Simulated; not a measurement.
# TaMnB4: a trial structure relaxed, part 3 of 3

The task: take a trial cell of TaMnB4 to zero force and stress.

DFT PBE, scalar-relativistic, plane waves, PAW.

## 4. Full relaxation

The end of the coarse run is made exact in the group found at a tolerance of 0.06 Å and reduced to its primitive cell.

File input.yaml:

```yaml
crystal:
  lattice:
    - [0.0, 2.9282615747, 2.9282615747]
    - [2.9282615747, 0.0, 2.9282615747]
    - [2.9282615747, 2.9282615747, 0.0]
  atoms:
    - { symbol: Ta, position: [0.0, 0.0, 0.0] }
    - { symbol: Mn, position: [0.25, 0.25, 0.25], spin: 1.45 }
    - { symbol: B, position: [0.6248109661, 0.6248109661, 0.1255671016] }
    - { symbol: B, position: [0.6248109661, 0.6248109661, 0.6248109661] }
    - { symbol: B, position: [0.6248109661, 0.1255671016, 0.6248109661] }
    - { symbol: B, position: [0.1255671016, 0.6248109661, 0.6248109661] }
basis:
  ecutwfc: 420
kpoints:
  mp_grid: { grid: [12, 12, 12] }
hamiltonian:
  xc: pbe
scf:
  occupations: { method: gaussian, width: 0.1 }
output:
  forces: true
  stress: true
  eigenvalues: true
  populations: true
  write_density: true
  write_potential: true
  elf: true
  volumetric_format: npy
magnetization:
  spin_polarized: true
relax:
  adjacent_minimum: "off"
  f_tol: 0.01
  max_steps: 80
  cell: { stress_tol: 0.05 }
```

The run is started by

```sh
> dft run input.yaml --threads 1 --pin off --max-ram 2560MiB --backend cpu --events-out ev --progress --plain --runs-dir out
```

Log:

```text
Warning: RAYON_NUM_THREADS=1 ignored (pool sized by the plan → 1); use --threads N
Engine: dft, x86_64-unknown-linux-gnu
Pseudopotentials: kind: paw
Pseudopotential: Ta, paw, valence charge 13, recommended cutoff 420 eV (normal), Ta.paw
Pseudopotential: Mn, paw, valence charge 15, recommended cutoff 420 eV (normal), Mn.paw
Pseudopotential: B, paw, valence charge 3, recommended cutoff 420 eV (normal), B.paw
Functional definition: PBE
  parameter kappa = 0.804
  parameter beta = 0.06672455060314922
  exchange = pbe_x(kappa = kappa, mu = beta*pi^2/3)
  correlation = pbe_c(beta = beta)
Crystal: 6 atoms, lattice volume = 50.218 Å³
Basis set: ecut = 420 eV, 941 PW (Γ), exchange–correlation on 60×60×60 points (8 copies of the dense FFT grid, shifted against one another)
Bands: 27, of which v1, the nominal top of the filled ones, is band 20 counted from 1 (19 counted from 0)
Symmetry: 24 space group operations
Space group: F-43m (ITA 216), of the structure as read, at distance tolerance 3.7e-5 Å
Magnetic group: BNS 216.74 (UNI 1576), of the structure as read, at distance tolerance 3.7e-5 Å
k-points: 72 of 1728 (time reversal used)
Non-local potential: Ta, projectors of the file, l = 0: 3, l = 1: 2, l = 2: 2, l = 3: 1
Non-local potential: Mn, projectors of the file, l = 0: 3, l = 1: 2, l = 2: 3, l = 3: 1
Non-local potential: B, projectors of the file, l = 0: 2, l = 1: 2, l = 2: 1
PAW form: soft (Blöchl's): semilocal exchange-correlation on the pseudo side does not see the compensation charge
PAW one-centre angular grid: Ta, 590 points (default); XC on 64 Gauss nodes
PAW one-centre angular grid: Mn, 590 points (default); XC on 64 Gauss nodes
PAW one-centre angular grid: B, 110 points (default); XC on 64 Gauss nodes
Initial density: superposition of atomic densities (chi_scale 0.1, normalization cell)
Starting moments: Σ|m| = 1.45 μB on 1 of 6 sites
Initial wavefunctions: pseudopotential atomic-orbital guess
Functional: x = pbe(κ = 0.804, μ = 0.2195149727645171), c = pbe(β = 0.06672455060314922)
SCF iter   1: F=—  HF=-14453.438221 eV  |F-HF|=—  |Δ(HF+E_count)|=         —  Δρ=5.33e-2 (↑5.33e-2 ↓4.54e-2)  dr2=5.36e0  dr2_m=2.51e-2  M=1.331 μB ∫|m|=1.367 μB  β_m=0.30  ethr=3.10e-3  ⟨swp⟩=5.8  Hψ=15637  notcnv=0
Mixer restart at iter 1: flushing history
preconditioner: auto → Kerker (q_TF=auto, 2.627 Å⁻¹)  [metal: Δε(μ)=0.003 eV  Ē_g=8.472 eV  σ=0.100 eV  W_gap=0.01  n_scr=14 (ndim 8)  ℏωp=25.7 eV  f_vac=0.000  D(μ)=4.01/eV (n_scr^D=58)]
spin=Collinear: Kerker preconditioning applied to the charge; magnetization (m = ρ↑ − ρ↓) channel mixes plain (no charge-response kernel on spin).
SCF iter   2: F=—  HF=-14451.399664 eV  |F-HF|=—  |Δ(HF+E_count)|=    2.04e0  Δρ=1.68e-2 (↑1.65e-2 ↓1.68e-2)  dr2=3.56e-1  dr2_m=4.51e-2  M=1.482 μB ∫|m|=1.514 μB  β_m=0.32  ethr=3.10e-3  ⟨swp⟩=2.4  Hψ=8543  notcnv=0  defer=231
SCF iter   3: F=—  HF=-14451.737884 eV  |F-HF|=—  |Δ(HF+E_count)|=   3.38e-1  Δρ=2.01e-2 (↑2.01e-2 ↓1.15e-2)  dr2=2.50e-1  dr2_m=3.99e-2  M=1.531 μB ∫|m|=1.567 μB  β_m=0.66  ethr=8.91e-4  ⟨swp⟩=2.0  Hψ=5158  notcnv=0  defer=227
SCF iter   4: F=—  HF=-14452.880074 eV  |F-HF|=—  |Δ(HF+E_count)|=         —  Δρ=2.38e-2 (↑2.38e-2 ↓5.81e-3)  dr2=4.45e-1  dr2_m=5.31e-2  M=1.709 μB ∫|m|=1.761 μB  β_m=0.66  ethr=6.25e-4  ⟨swp⟩=3.0  Hψ=7807  notcnv=0  defer=227
Mixer restart at iter 4: flushing history
SCF iter   5: F=—  HF=-14453.061647 eV  |F-HF|=—  |Δ(HF+E_count)|=   1.82e-1  Δρ=1.11e-2 (↑1.11e-2 ↓4.42e-3)  dr2=4.28e-2  dr2_m=1.12e-2  M=1.573 μB ∫|m|=1.629 μB  β_m=0.58  ethr=6.25e-4  ⟨swp⟩=2.8  Hψ=8826  notcnv=0  defer=209
SCF iter   6: F=—  HF=-14453.022529 eV  |F-HF|=—  |Δ(HF+E_count)|=   3.91e-2  Δρ=4.50e-3 (↑4.50e-3 ↓3.23e-3)  dr2=5.26e-2  dr2_m=7.39e-4  M=1.639 μB ∫|m|=1.696 μB  β_m=0.72  ethr=1.07e-4  ⟨swp⟩=2.0  Hψ=7285  notcnv=0  defer=209
SCF iter   7: F=—  HF=-14453.024795 eV  |F-HF|=—  |Δ(HF+E_count)|=   2.27e-3  Δρ=4.63e-3 (↑4.63e-3 ↓2.72e-3)  dr2=1.72e-2  dr2_m=4.81e-4  M=1.600 μB ∫|m|=1.655 μB  β_m=0.68  ethr=1.07e-4  ⟨swp⟩=2.3  Hψ=6407  notcnv=0  defer=209
SCF iter   8: F=—  HF=-14453.023261 eV  |F-HF|=—  |Δ(HF+E_count)|=   1.53e-3  Δρ=3.81e-3 (↑3.81e-3 ↓2.23e-3)  dr2=1.37e-2  dr2_m=3.08e-4  M=1.608 μB ∫|m|=1.664 μB  β_m=0.84  ethr=4.30e-5  ⟨swp⟩=1.0  Hψ=4854  notcnv=0  defer=208
SCF iter   9: F=—  HF=-14453.020547 eV  |F-HF|=—  |Δ(HF+E_count)|=   2.71e-3  Δρ=1.29e-3 (↑1.29e-3 ↓9.35e-4)  dr2=2.04e-3  dr2_m=1.59e-5  M=1.626 μB ∫|m|=1.683 μB  β_m=0.75  ethr=3.42e-5  ⟨swp⟩=2.0  Hψ=4748  notcnv=0  defer=208
SCF iter  10: F=—  HF=-14453.020170 eV  |F-HF|=—  |Δ(HF+E_count)|=   3.77e-4  Δρ=2.78e-4 (↑2.67e-4 ↓2.78e-4)  dr2=1.44e-4  dr2_m=3.59e-8  M=1.635 μB ∫|m|=1.692 μB  β_m=0.88  ethr=5.11e-6  ⟨swp⟩=1.8  Hψ=4293  notcnv=0  defer=208
SCF iter  11: F=—  HF=-14453.020170 eV  |F-HF|=—  |Δ(HF+E_count)|=   2.78e-7  Δρ=7.54e-5 (↑4.70e-5 ↓7.54e-5)  dr2=8.34e-6  dr2_m=1.06e-7  M=1.638 μB ∫|m|=1.695 μB  β_m=0.94  ethr=3.61e-7  ⟨swp⟩=1.9  Hψ=4436  notcnv=0  defer=208
SCF iter  12: F=—  HF=-14453.020171 eV  |F-HF|=—  |Δ(HF+E_count)|=   1.05e-6  Δρ=8.13e-6 (↑8.13e-6 ↓4.01e-6)  dr2=1.01e-7  dr2_m=2.86e-9  M=1.639 μB ∫|m|=1.696 μB  β_m=0.97  ethr=2.09e-8  ⟨swp⟩=2.0  Hψ=5255  notcnv=0  defer=208
SCF iter  13: F=—  HF=-14453.020171 eV  |F-HF|=—  |Δ(HF+E_count)|=   2.99e-8  Δρ=5.02e-6 (↑5.02e-6 ↓4.50e-6)  dr2=5.40e-8  dr2_m=6.68e-11  M=1.639 μB ∫|m|=1.696 μB  β_m=0.98  ethr=2.52e-10  ⟨swp⟩=2.1  Hψ=4987  notcnv=0  defer=208
SCF iter  14: F=-14453.020171 eV  HF=-14453.020171 eV  |F-HF|=4.40e-10  |Δ(HF+E_count)|=   4.09e-9  Δρ=4.96e-7 (↑4.02e-7 ↓4.96e-7)  dr2=5.11e-10  dr2_m=3.92e-12  M=1.639 μB ∫|m|=1.696 μB  ethr=1.35e-10  ⟨swp⟩=11.0  Hψ=22469  notcnv=0
SCF 1 converged in 14 iterations: F = -14453.020171 eV  dr2 = 5.11e-10
relax step   1: F+E_penalty+E_count = -14453.02017103 eV  Δ(F+E_penalty+E_count) = +0.000e0 eV  max|allowed force component| = 1.508e-2 eV/Å  Δτ_max = 0.0000 Å  P = +0.610 GPa  Ω = 50.218 Å³  (14 SCF iters, dr2 threshold 1.00e-7 eV, accepted)
[... from here on, the SCF cycles and remarks between the steps are left out ...]
relax step   2: F+E_penalty+E_count = -14453.02032296 eV  Δ(F+E_penalty+E_count) = -1.519e-4 eV  max|allowed force component| = 1.531e-2 eV/Å  Δτ_max = 0.0005 Å  P = +0.101 GPa  Ω = 50.313 Å³  energy of the carried Pulay correction = -1.136e-4 eV  (9 SCF iters, dr2 threshold 6.00e-7 eV, accepted)
relax step   3: F+E_penalty+E_count = -14453.02047356 eV  Δ(F+E_penalty+E_count) = -1.506e-4 eV  max|allowed force component| = 1.615e-2 eV/Å  Δτ_max = 0.0018 Å  P = -0.096 GPa  Ω = 50.350 Å³  energy of the carried Pulay correction = -1.581e-4 eV  (9 SCF iters, dr2 threshold 2.54e-8 eV, accepted)
relax step   4: F+E_penalty+E_count = -14453.02276364 eV  Δ(F+E_penalty+E_count) = -2.290e-3 eV  max|allowed force component| = 2.977e-2 eV/Å  Δτ_max = 0.0239 Å  P = -1.260 GPa  Ω = 50.609 Å³  energy of the carried Pulay correction = -4.658e-4 eV  (10 SCF iters, dr2 threshold 2.31e-8 eV, accepted)
relax step   5: F+E_penalty+E_count = -14453.02765162 eV  Δ(F+E_penalty+E_count) = -4.888e-3 eV  max|allowed force component| = 4.190e-2 eV/Å  Δτ_max = 0.0268 Å  P = -1.601 GPa  Ω = 50.799 Å³  energy of the carried Pulay correction = -6.905e-4 eV  (9 SCF iters, dr2 threshold 6.00e-7 eV, accepted)
relax step   6: F+E_penalty+E_count = -14453.01345464 eV  Δ(F+E_penalty+E_count) = +1.420e-2 eV  max|allowed force component| = 1.634e-1 eV/Å  Δτ_max = 0.0859 Å  P = +0.689 GPa  Ω = 51.214 Å³  energy of the carried Pulay correction = -1.180e-3 eV  (10 SCF iters, dr2 threshold 6.00e-7 eV, rejected (line search))
relax step   7: F+E_penalty+E_count = -14453.03218488 eV  Δ(F+E_penalty+E_count) = -4.533e-3 eV  max|allowed force component| = 3.426e-2 eV/Å  Δτ_max = 0.0135 Å  P = -0.588 GPa  Ω = 50.688 Å³  energy of the carried Pulay correction = -5.600e-4 eV  (13 SCF iters, accepted)
relax step   8: F+E_penalty+E_count = -14453.03566141 eV  Δ(F+E_penalty+E_count) = -3.477e-3 eV  max|allowed force component| = 6.100e-4 eV/Å  Δτ_max = 0.0264 Å  P = +0.041 GPa  Ω = 50.783 Å³  energy of the carried Pulay correction = -6.724e-4 eV  (9 SCF iters, dr2 threshold 6.00e-7 eV, accepted)
relax step   9: F+E_penalty+E_count = -14453.03642509 eV  Δ(F+E_penalty+E_count) = -7.637e-4 eV  max|allowed force component| = 4.681e-4 eV/Å  Δτ_max = 0.0000 Å  P = +0.076 GPa  Ω = 50.783 Å³  stress off target by 7.59e-2 GPa  SCF on the basis re-selected at this cell (its energy is not comparable with the rows above)  (9 SCF iters)
relax step  10: F+E_penalty+E_count = -14453.03640972 eV  Δ(F+E_penalty+E_count) = +1.537e-5 eV  max|allowed force component| = 2.122e-5 eV/Å  Δτ_max = 0.0001 Å  P = +0.006 GPa  Ω = 50.798 Å³  energy of the carried Pulay correction = -1.899e-5 eV  (9 SCF iters, dr2 threshold 1.44e-8 eV, accepted)
relax step  11: F+E_penalty+E_count = -14453.03643742 eV  Δ(F+E_penalty+E_count) = -2.770e-5 eV  max|allowed force component| = 9.379e-6 eV/Å  Δτ_max = 0.0000 Å  P = +0.006 GPa  Ω = 50.798 Å³  stress off target by 5.64e-3 GPa  SCF on the basis re-selected at this cell (its energy is not comparable with the rows above)  (5 SCF iters)
basis re-selected at this cell: Δ(F+E_penalty+E_count) = -2.770e-5 eV, ΔP = -0.000 GPa vs the last step (what re-selecting the basis moved, of the pressure what is left beyond the Pulay correction that the steps carried, after the strain that the cell walked since its last selection, with what the two solves' SCF thresholds leave and, on support functions, any second-order correction that the steps lacked; it is no measure of the basis error at this ecutwfc). This SCF's stress stands 5.64e-3 GPa from its target on what of the cell is left free (relax.cell.stress_tol is 5.00e-2 GPa) and its largest allowed force component is 9.38e-6 eV/Å (relax.f_tol is 1.00e-2 eV/Å): within both
SCF converged after 5 iterations
Magnetization: 1.8941 μB (20.9470 up, 19.0530 down)
Absolute magnetization: 1.9290 μB (∫|ρ↑−ρ↓|, with the PAW one-centre terms)
Spin contamination: 0.0665 ħ² per cell (⟨S²⟩ above its minimum at these occupations)
Per-site moments (μB) at R_I (Å): [(0.07188095099811383, 1.0129626281170074), (1.5843830466895457, 0.9992960919810401), (0.016615093080486757, 0.7932463851412641), (0.016615093080486584, 0.7932463851412641), (0.016615093080486573, 0.7932463851412641), (0.01661509308048666, 0.7932463851412641)]
Free energy (F): -14453.036437 eV
Harris-Foulkes:  -14453.036437 eV  (|F-HF|=7.28e-12)
Internal energy: -14453.019029 eV  (E = F + TS)
E sigma→0 (E₀):  -14453.027733 eV
Entropy (-TS):   -0.017409 eV (-2.901 meV/atom)
Fermi energy:    18.139738 eV
--- Per-component energies (eV) ---
  E_band       = -198.736537
  E_kinetic    = 874.362590
  E_local      = -2749.433697  (includes V_loc(G=0)·N_el)
  E_nonlocal   = 301.779406
  E_hartree    = 1154.053338
  E_xc         = -464.215287
  E_vxc        = -507.185098  (∫ρ·V_xc dr)
  E_paw        = -10013.210170  (= ΣΔE_a)
  E_vpaw       = -426.366723  (= ΣTr[D̂ρ^β])
  E_aug_tail   = 0.000177  (compensation charges beyond the density's cutoff)
  E_ewald      = -3556.355384
  E_smearing   = -0.017409  (= −TS)
  E_closure    = 0.000000  (closes the sum)
  Σ components = -14453.036437   (vs F -14453.036437, Δ=0.00e0)
--- Forces (eV/Å), atoms counted from 1 ---
  atom   1  Ta     0.00000000    -0.00000000     0.00000000
  atom   2  Mn     0.00000000     0.00000000     0.00000000
  atom   3  B     -0.00000938    -0.00000938     0.00000938
  atom   4  B      0.00000938     0.00000938     0.00000938
  atom   5  B     -0.00000938     0.00000938    -0.00000938
  atom   6  B      0.00000938    -0.00000938    -0.00000938
  max |Σ_I F_I| component: 1.14e-16 eV/Å
--- Stress (GPa, compression-positive) ---
        0.005636       0.000000      -0.000000
        0.000000       0.005636      -0.000000
       -0.000000      -0.000000       0.005636
  P = ⅓ Tr σ = 0.0056 GPa (0.056 kbar)
--- Band table (eV; the first three rows and the last of 144) ---
  k-point 0 ↑: bands = ["-62.2384", "-49.4666", "-31.0489", "-31.0489", "-31.0489", "-16.2144", "-16.2144", "-16.2144", "2.6908", "9.9072", "11.7327", "11.7327", "11.7327", "11.8489", "11.8489", "13.0363", "13.0363", "13.0363", "18.1767", "18.1767", "18.3072", "18.3072", "18.3072", "20.1782", "23.5576", "23.5576", "23.5576"]
[... 3 lines left out ...]
--- Relaxed structure (9 steps of the walk, 8 accepted, 2 SCFs on fresh bases) ---
  F+E_penalty+E_count = -14453.03643742 eV   max|allowed force component| = 9.379e-6 eV/Å   (the final SCF, on the basis selected at the relaxed cell)
  cell:  # Å, volume = 50.7980 Å³
    - [2.601708223253986e-33, 2.93949193235332, 2.93949193235332]
    - [2.93949193235332, 4.99527319157046e-34, 2.93949193235332]
    - [2.93949193235332, 2.93949193235332, 1.4046290557374255e-34]
  atoms:
    - { symbol: Ta, position: [7.404797546361266e-18, 6.784621174617811e-18, 6.793877538375179e-18] }
    - { symbol: Mn, position: [0.25, 0.25, 0.25] }
    - { symbol: B, position: [0.6156476699382177, 0.6156476699382177, 0.1530569901853467] }
    - { symbol: B, position: [0.6156476699382177, 0.6156476699382177, 0.6156476699382177] }
    - { symbol: B, position: [0.6156476699382177, 0.1530569901853467, 0.6156476699382178] }
    - { symbol: B, position: [0.1530569901853467, 0.6156476699382177, 0.6156476699382178] }
--- Löwdin populations: 6 sites ---
  site symbol       q [e]    m [muB]
     0     Ta     12.4944     0.1376
     1     Mn     14.3222     1.6471
     2      B      3.2570     0.0254
     3      B      3.2570     0.0254
     4      B      3.2570     0.0254
     5      B      3.2570     0.0254
  spilling = 0.003885 (of n_electrons = 40.000000)
```

It took 2.6 min on 1 thread of Intel Xeon 6975P-C (Granite Rapids), shared host; peak memory 0.58 GiB.

The steps of the relaxation:

| step | energy from step 1 (eV/cell) | largest force component (eV/Å) | pressure (GPa) | volume (Å³) |
| --- | --- | --- | --- | --- |
| 1 | 0.0000 | 0.0151 | 0.61 | 50.22 |
| 2 | -0.0002 | 0.0153 | 0.10 | 50.31 |
| 3 | -0.0003 | 0.0162 | -0.10 | 50.35 |
| 4 | -0.0026 | 0.0298 | -1.26 | 50.61 |
| 5 | -0.0075 | 0.0419 | -1.60 | 50.80 |
| 6 | 0.0067 | 0.1634 | 0.69 | 51.21 |
| 7 | -0.0120 | 0.0343 | -0.59 | 50.69 |
| 8 | -0.0155 | 0.0006 | 0.04 | 50.78 |
| 9 | -0.0163 | 0.0005 | 0.08 | 50.78 |
| 10 | -0.0162 | 0.0000 | 0.01 | 50.80 |
| 11 | -0.0163 | 0.0000 | 0.01 | 50.80 |

Step 1 is the start. Steps 9, 11 each repeat the geometry before them on a plane-wave basis chosen anew, so the energy can jump there without any move. Step 6 was tried and not accepted.

Lengths and angles in the start's conventional setting:

|  | before | after | change |
| --- | --- | --- | --- |
| a (Å) | 5.857 | 5.879 | +0.4 % |
| b (Å) | 5.857 | 5.879 | +0.4 % |
| c (Å) | 5.857 | 5.879 | +0.4 % |
| volume (Å³/atom) | 8.37 | 8.47 | +1.2 % |
| shortest distance (Å) | 2.067 | 1.923 | -7.0 % |
| space group (0.01 Å) | F-43m | F-43m | same |

The run keeps the 24 symmetry operations of the start, so it could not have lowered the symmetry.

Per atom:

```
atom  moment in the atom's sphere (μB)  Löwdin electrons
 Ta1                              0.07             12.49
 Mn2                              1.58             14.32
  B3                              0.02              3.26
  B4                              0.02              3.26
  B5                              0.02              3.26
  B6                              0.02              3.26
```

The Löwdin counts miss 0.16 of the 40 electrons, which the atomic orbitals do not span, so they are no charges.

Axes a, b and c in the maps are those of this run's conventional cell (a, b, c = 5.879, 5.879, 5.879 Å).

Density in a lattice plane of the grid's cell (edges 5.88 and 5.88 Å, at 0.116 of the third edge), which holds B.

Ten even steps from ' ' (0.32 e/Å³) to '@' (2.70 e/Å³):
```
##**--..                ............      ..--**
--::..                  ....    ....        ..::
                          ..    ....            
        ..::::::          ........              
        ..--==--..                              
          ::::::..                      ........
                                      ....    ..
..                  ..::--::..        ....    ..
..                ..--**##**--..      ..........
........          ..==%%@@%%==..          ......
............      ..--**##**--..                
....    ....        ..::--::..                  
  ..    ....                                    
  ........                      ..::::::        
                                ..--==--..      
                ........          ::::::..      
              ....    ..                        
--::..        ....    ....                  ..::
##**--..      ............                ..--**
@@%%==..          ..............          ..==%%
```
Columns run along the first of these edges and rows up along the second, over one cell in 24 and 20 even steps from the bottom left corner. Atoms in the plane (fractional): B at (0.38, 0.12), B at (0.88, 0.62), B at (0.12, 0.38), B at (0.62, 0.88).

ELF in the same plane.

Ten even steps from '0' (0.00) to '9' (0.68):
```
875334566678974358963358
554344333457740017973235
333443222247851027875333
444333322247997678876665
764223332246799988888999
974222333344456667887579
874222234433333357872015
775433344345553237971004
987666543357885336985347
998889752368987325798889
974358963358875334566678
740017973235554344333457
851027875333333443222247
997678876665444333322247
799988888999764223332246
456667887579974222333344
333357872015874222234433
553237971004775433344345
885336985347987666543357
987325798889998889752368
```
Columns run along the first of these edges and rows up along the second, over one cell in 24 and 20 even steps from the bottom left corner. Atoms in the plane (fractional): B at (0.38, 0.12), B at (0.88, 0.62), B at (0.12, 0.38), B at (0.62, 0.88).

Both are smooth fields of the valence electrons: close to the nuclei they are not physical.

Spin density (up less down) in a lattice plane of the grid's cell (edges 5.88 and 5.88 Å, at 0.116 of the third edge), which holds B.

Ten even steps from ' ' (0.00 e/Å³) to '@' (0.29 e/Å³):
```
                                                
                                                
          ......                                
        ..==++==..                              
      ..::**@@**::..                            
        ..==++==..                              
          ......                                
                                                
                                                
                        ..                      
                                                
                                                
                                  ......        
                                ..==++==..      
                              ..::**@@**::..    
                                ..==++==..      
                                  ......        
                                                
                                                
..                                              
```
Columns run along the first of these edges and rows up along the second, over one cell in 24 and 20 even steps from the bottom left corner. Atoms in the plane (fractional): B at (0.38, 0.12), B at (0.88, 0.62), B at (0.12, 0.38), B at (0.62, 0.88).

The highest ELF values outside the cores: 0.71 on the B–B line, 1.0 Å from B.

## 5. Results

What follows sums up all 3 parts. Changes of volume or cell count from the first structure of part 1.

```
                              quantity                                                                      value
symmetry at the end (tolerance 0.05 Å)                                                space group F-43m (No. 216)
                     conventional cell  a = 5.879 Å, b = 5.879 Å, c = 5.879 Å, α = 90.00°, β = 90.00°, γ = 90.00°
                                volume                                                               8.47 Å³/atom
              energy over the elements                                                              +0.29 eV/atom
                       gap on the mesh                                                               none (metal)
                          total moment                                                               1.89 μB/cell
```

The space group F-43m (No. 216) is kept, and the volume per atom shrinks by 9.7 % from the first guess. The formation energy is positive, so the separate elements lie lower. No finished test with a distortion of lower symmetry is shown, so the end may be a saddle point. Spin-orbit coupling is left out for Ta. Other magnetic orders were not searched.
